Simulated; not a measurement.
**SiC: rattled cells**

The task, for SiC: see what random moves of the atoms cost.

Computed with an electronic-structure code (DFT PBE, scalar-relativistic, plane waves, PAW, unless a step's input says otherwise).

1 further run of the same task is left out (it didn't finish).

## (1) The starting structure

Symmetry: P6_3mc, No. 186, hexagonal system. Conventional cell: a = 3.076 Å, b = 3.076 Å, c = 10.071 Å, α = 90.00°, β = 90.00°, γ = 120.00°. Si (site symmetry 3m) has 4 C at 1.88 to 1.89 Å as nearest neighbours. C (site symmetry 3m) is surrounded by 4 Si at 1.88 to 1.89 Å.

Structure file:

```cif
data_structure
_symmetry_space_group_name_H-M 'P 1'
_symmetry_Int_Tables_number 1
_cell_length_a 3.0757
_cell_length_b 3.0757
_cell_length_c 10.0706
_cell_angle_alpha 90.000
_cell_angle_beta 90.000
_cell_angle_gamma 120.000
_cell_volume 82.50
loop_
_atom_site_label
_atom_site_type_symbol
_atom_site_fract_x
_atom_site_fract_y
_atom_site_fract_z
_atom_site_occupancy
Si1 Si 0.66667 0.33333 0.93784 1
Si2 Si 0.33333 0.66667 0.43784 1
Si3 Si 0.00000 0.00000 0.68789 1
Si4 Si 0.00000 0.00000 0.18789 1
C1 C 0.66667 0.33333 0.74980 1
C2 C 0.33333 0.66667 0.24980 1
C3 C 0.00000 0.00000 0.50046 1
C4 C 0.00000 0.00000 0.00046 1
```

It goes back to an entry of the Materials Project.

The cell is taken as given, not relaxed at this level.

## (2) Zero of energy

Reference values: F = -3548.6286 eV; pressure 3.92 GPa; largest force 0.006 eV/Å; gap on the mesh 2.23 eV. It was computed beforehand with the settings of the runs below.

## (3) Setting up rattled cells

All atoms are moved at random with no net shift, in some cells together with a random strain.

## (4) rms move = 0.172 Å

File input.yaml:

```yaml
crystal:
  lattice:
    - [2.9384316691, 0.1050222245, 0.157595633]
    - [-1.3782639202, 2.6101349792, 0.030018568]
    - [0.5160103149, 0.4114128617, 10.0600358906]
  atoms:
    - { symbol: Si, position: [0.6399856166, 0.3217570048, 0.9329125557] }
    - { symbol: Si, position: [0.3045432715, 0.6214436291, 0.4077016435] }
    - { symbol: Si, position: [0.0649139748, 0.0270178209, 0.7077589469] }
    - { symbol: Si, position: [-0.0385829251, -0.0337259899, 0.1991138666] }
    - { symbol: C, position: [0.639281883, 0.3318543745, 0.7485416868] }
    - { symbol: C, position: [0.3682504028, 0.6969331792, 0.2523922892] }
    - { symbol: C, position: [0.0276910102, 0.0249711818, 0.5022279505] }
    - { symbol: C, position: [-0.0060832339, 0.0097487996, 0.0013490608] }
basis:
  ecutwfc: 420
kpoints:
  mp_grid: { grid: [12, 12, 4] }
hamiltonian:
  xc: pbe
scf:
  occupations: { method: gaussian, width: 0.05 }
output:
  forces: true
  stress: true
  eigenvalues: true
```

Launch:

```
$ dft run input.yaml --threads 2 --pin off --max-ram 5120MiB --backend cpu --events-out ev --progress --plain --runs-dir out
```

The program printed, cut to the lines that bear on the results:

```text
Warning: RAYON_NUM_THREADS=2 ignored (pool sized by the plan → 2); use --threads N
[...]
Pseudopotentials: kind: paw
Pseudopotential: Si, paw, valence charge 4, recommended cutoff 420 eV (normal), Si.paw
Pseudopotential: C, paw, valence charge 4, recommended cutoff 420 eV (normal), C.paw
Functional definition: PBE
[...]
Crystal: 8 atoms, lattice volume = 78.277 Å³
Basis set: ecut = 420 eV, 1511 PW (Γ), exchange–correlation on 40×40×144 points (8 copies of the dense FFT grid, shifted against one another)
Bands: 24, of which v1, the nominal top of the filled ones, is band 16 counted from 1 (15 counted from 0)
Symmetry: 1 space group operations
Space group: P1 (ITA 1), of the structure as read, at distance tolerance 4.3e-5 Å
k-points: 292 of 576 (time reversal used)
[...]
SCF iter   1: F=—  HF=-3542.406406 eV  |F-HF|=—  |Δ(HF+E_count)|=         —  Δρ=6.04e-3  dr2=9.56e-2  ethr=1.77e-3  ⟨swp⟩=6.6  Hψ=40993  notcnv=0  defer=58
[...]
SCF iter   8: F=-3542.393691 eV  HF=-3542.393691 eV  |F-HF|=5.67e-9  |Δ(HF+E_count)|=   3.73e-8  Δρ=4.27e-6  dr2=1.67e-8  ethr=3.13e-10  ⟨swp⟩=10.1  Hψ=32332  notcnv=0
[...]
SCF converged after 8 iterations
Free energy (F): -3542.393691 eV
[...]
E sigma→0 (E₀):  -3542.393201 eV
Entropy (-TS):   -0.000979 eV (-0.122 meV/atom)
Fermi energy:    12.129189 eV
[...]
--- Forces (eV/Å), atoms counted from 1 ---
  atom   1  Si     0.92688798     1.58979517     1.84665079
  atom   2  Si    -0.58091688     1.22663911    14.81015249
  atom   3  Si    -5.41997856    -3.24988119    -6.43173820
  atom   4  Si     5.67779660     4.63322213    -5.21165018
  atom   5  C      5.43891362     3.39229677     2.99816066
  atom   6  C     -5.90345997    -4.20735919    -7.66644485
  atom   7  C      0.78509204    -1.75346362    -1.12202951
  atom   8  C     -0.92433748    -1.63124942     0.77684735
[...]
--- Stress (GPa, compression-positive) ---
       48.617409       5.161904     -15.160546
        5.161906      20.189434     -18.296526
      -15.160549     -18.296535      32.297275
  P = ⅓ Tr σ = 33.7014 GPa (337.014 kbar)
--- Band table (eV; the first three rows and the last of 292) ---
  k-point 0: bands = ["-6.4854", "-5.6757", "-3.6690", "-1.5585", "1.1304", "4.7883", "6.2458", "6.8340", "7.4786", "8.7341", "9.2671", "9.4840", "10.2088", "10.5977", "11.2740", "12.7353", "14.3442", "15.2890", "16.0080", "16.2561", "16.7771", "17.1750", "17.6776", "17.8729"]
[...]
```

Wall time 13 s (2 threads of Intel Xeon 6975P-C (Granite Rapids), shared host); peak memory 0.73 GiB.

## (5) Changing settings: ecutwfc 44.1 Ry, mp_grid.grid [4, 4, 1]

input.yaml, as its differences from that of step 4:

```diff
@@ -15,5 +15,5 @@
 basis:
-  ecutwfc: 420
+  ecutwfc: "44.1 Ry"
 kpoints:
-  mp_grid: { grid: [12, 12, 4] }
+  mp_grid: { grid: [4, 4, 1] }
 hamiltonian:
@@ -24,3 +24,3 @@
   forces: true
+  eigenvalues: true
   stress: true
-  eigenvalues: true
```

Launch:

```
$ dft run input.yaml --threads 2 --pin off --max-ram 5120MiB --backend cpu --events-out ev --progress --plain --runs-dir out
```

The program printed, cut to the lines that bear on the results:

```text
Warning: RAYON_NUM_THREADS=2 ignored (pool sized by the plan → 2); use --threads N
[...]
Pseudopotentials: kind: paw
Pseudopotential: Si, paw, valence charge 4, recommended cutoff 420 eV (normal), Si.paw
Pseudopotential: C, paw, valence charge 4, recommended cutoff 420 eV (normal), C.paw
Functional definition: PBE
[...]
Crystal: 8 atoms, lattice volume = 78.277 Å³
Basis set: ecut = 600.0110667240353 eV, 2603 PW (Γ), exchange–correlation on 48×48×162 points (8 copies of the dense FFT grid, shifted against one another)
Bands: 24, of which v1, the nominal top of the filled ones, is band 16 counted from 1 (15 counted from 0)
Symmetry: 1 space group operations
Space group: P1 (ITA 1), of the structure as read, at distance tolerance 4.3e-5 Å
k-points: 10 of 16 (time reversal used)
[...]
SCF converged after 8 iterations
Free energy (F): -3542.162625 eV
[...]
E sigma→0 (E₀):  -3542.160524 eV
Entropy (-TS):   -0.004200 eV (-0.525 meV/atom)
Fermi energy:    11.718290 eV
[...]
--- Forces (eV/Å), atoms counted from 1 ---
  atom   1  Si     0.90751779     1.59312554     2.00375495
  atom   2  Si    -0.57831316     1.19846202    14.55561062
  atom   3  Si    -5.43761334    -3.24890127    -6.35385967
  atom   4  Si     5.64391986     4.64509107    -5.35067842
  atom   5  C      5.42816972     3.31172671     2.88372036
  atom   6  C     -5.97924633    -4.24112991    -7.49954898
  atom   7  C      0.87402665    -1.67422086    -1.02818357
  atom   8  C     -0.85847176    -1.58417424     0.78916765
[...]
--- Stress (GPa, compression-positive) ---
       47.834548       5.737004     -15.366455
        5.737003      22.027117     -17.840902
      -15.366458     -17.840911      31.556362
  P = ⅓ Tr σ = 33.8060 GPa (338.060 kbar)
--- Band table (eV; the first three rows and the last of 10) ---
[... band rows left out ...]
[...]
```

It took 0.98 s on 2 threads of Intel Xeon 6975P-C (Granite Rapids), shared host; peak memory 0.38 GiB.

| run | ending | energy change | pressure (GPa) | gap (eV) | force (eV/Å) | cycles | time |
| --- | --- | --- | --- | --- | --- | --- | --- |
| step 4 | converged | 0 | 33.7 | 0.00 | 14.87 | 8 | 13 s |
| variant | converged | +28.9 meV/atom | 33.8 | 0.00 | 14.62 | 8 | 0.98 s |

Changing the cutoff and k-point mesh moves the energy by +28.9 meV/atom, and the largest force goes from 14.87 to 14.62 eV/Å. More than one kind of setting changed, and this run alone doesn't tell their shares apart. Cost: 0.98 s against 13 s. The variant is not converged in its settings.

## (6) Point rms move = 0.108 Å

File input.yaml:

```yaml
crystal:
  lattice:
    - [3.118317653, 0.0098588096, -0.0283820866]
    - [-1.5506208469, 2.6606498582, 0.003238305]
    - [-0.0929305536, -0.0414101003, 9.8446343361]
  atoms:
    - { symbol: Si, position: [0.6627906151, 0.3356344655, 0.9389632179] }
    - { symbol: Si, position: [0.3439106128, 0.6474318308, 0.4315402618] }
    - { symbol: Si, position: [-0.0174126212, 0.0047420226, 0.6790052319] }
    - { symbol: Si, position: [0.0381921329, 2.188e-06, 0.1887380485] }
    - { symbol: C, position: [0.6516362826, 0.3537623154, 0.7463940724] }
    - { symbol: C, position: [0.3150047099, 0.6983690721, 0.2606137949] }
    - { symbol: C, position: [-0.0072177336, -0.0117319081, 0.5011164468] }
    - { symbol: C, position: [0.0130960015, -0.0282099863, 0.0056269258] }
basis:
  ecutwfc: 420
kpoints:
  mp_grid: { grid: [12, 12, 4] }
hamiltonian:
  xc: pbe
scf:
  occupations: { method: gaussian, width: 0.05 }
output:
  forces: true
  stress: true
  eigenvalues: true
```

Launch:

```
$ dft run input.yaml --threads 2 --pin off --max-ram 5120MiB --backend cpu --events-out ev --progress --plain --runs-dir out
```

The program printed, cut to the lines that bear on the results:

```text
[...]
SCF converged after 6 iterations
Free energy (F): -3547.170919 eV
[...]
E sigma→0 (E₀):  -3547.170919 eV
Fermi energy:    10.870492 eV
[...]
--- Forces (eV/Å), atoms counted from 1 ---
  atom   1  Si     0.95484234    -1.33919144    -0.81369815
  atom   2  Si    -0.95732251     0.25816142     4.53155622
  atom   3  Si    -0.12284706     0.62638242     2.80590763
  atom   4  Si    -4.21327847     2.06727235     0.44030266
  atom   5  C      0.38379814    -0.83524197     0.27102093
  atom   6  C      4.18587735    -2.26957742    -3.84948271
  atom   7  C      0.83863567    -0.14139412    -2.49927215
  atom   8  C     -1.06970645     1.63359079    -0.88634725
[...]
--- Stress (GPa, compression-positive) ---
       -0.519151      -2.572026       7.712247
       -2.572028       4.142107      -1.352152
        7.712247      -1.352154      31.113743
  P = ⅓ Tr σ = 11.5789 GPa (115.789 kbar)
--- Band table (eV; the first three rows and the last of 292) ---
  k-point 0: bands = ["-6.0008", "-4.7452", "-4.5370", "-1.9470", "0.8183", "5.1982", "5.3745", "7.7770", "8.1141", "8.5763", "9.1338", "9.3219", "9.3623", "9.4855", "9.8792", "9.9956", "14.2285", "14.8984", "15.5352", "15.8487", "16.0875", "16.2437", "16.5250"]
[...]
```

Wall time 11 s (2 threads of Intel Xeon 6975P-C (Granite Rapids), shared host); peak memory 0.72 GiB.

(Continued in part 2 of 2.)
